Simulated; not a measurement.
# Ta2Si: the cost of one run

Program: an electronic-structure code. Level of theory: DFT LDA, scalar-relativistic, plane waves, PAW. These are calculated values, not measurements.

1 further run of the same task is left out (set aside as unsound or not needed).

### Step 1. Starting point

The structure is tetragonal, space group I4/mcm (No. 140). Conventional cell: a = 6.176 Å, b = 6.176 Å, c = 5.047 Å, α = 90.00°, β = 90.00°, γ = 90.00°. Ta (site symmetry m2m) is surrounded by 4 Si at 2.63 Å and 3 Ta at 2.86 to 2.94 Å. Si (site symmetry 422) has 2 Si at 2.52 Å and 8 Ta at 2.63 Å as nearest neighbours.

Structure file:

```
Ta Si
1.0
    -3.08776    3.08776    2.52364
     3.08776   -3.08776    2.52364
     3.08776    3.08776   -2.52364
Ta Si
4 2
Direct
  0.66359 0.83641 0.50000
  0.83641 0.33641 0.17281
  0.33641 0.16359 0.50000
  0.16359 0.66359 0.82719
  0.25000 0.25000 0.00000
  0.75000 0.75000 0.00000
```

The structure comes from the Materials Project (structure only).

### Step 6. Plan of the scan

The energy is mapped over two homogeneous strains (x along [1 0 0], y along [0 1 0], z along [0 0 1] of the conventional cell).

- engineering shear strain xy: 9 values from −30.0 to 30.0 %
- strain +e along x and -e along y: 9 values from −15.00 to 15.00 %

Nothing else is relaxed (fractional coordinates fixed). Energies count from the relaxed crystal. Points are written as (first, second).

(The set-up runs are not shown.)

### Step 7. Point (−15.0 %, 0.00 %)

File input.yaml:

```yaml
crystal:
  lattice:
    - [-3.2753042723, 3.2753042723, 2.504855829]
    - [3.2753042723, -3.2753042723, 2.504855829]
    - [2.8182850715, 2.8182850715, -2.504855829]
  atoms:
    - { symbol: Ta, position: [0.6629302651, 0.8370697349, 0.5] }
    - { symbol: Ta, position: [0.8370697349, 0.3370697349, 0.1741394698] }
    - { symbol: Ta, position: [0.3370697349, 0.1629302651, 0.5] }
    - { symbol: Ta, position: [0.1629302651, 0.6629302651, 0.8258605302] }
    - { symbol: Si, position: [0.25, 0.25, 0.0] }
    - { symbol: Si, position: [0.75, 0.75, 0.0] }
basis:
  ecutwfc: 420
kpoints:
  mp_grid: { grid: [10, 10, 10] }
hamiltonian:
  xc: lda
  pseudopotentials: { kind: paw, paw: { folder: soft_1 } }
scf:
  occupations: { method: gaussian, width: 0.15 }
output:
  forces: true
  stress: true
  eigenvalues: true
```

Command:

```sh
$ dft run input.yaml --threads 4 --pin off --max-ram 8192MiB --backend cpu --events-out ev --progress --plain --runs-dir out
```

**Question.** How long does this run take on 4 threads of Intel Xeon Platinum 8259CL at 2.50GHz (Skylake/Cascade Lake), shared host, and how much memory does it need?

About 7.6 s, with a peak of 0.72 GiB.
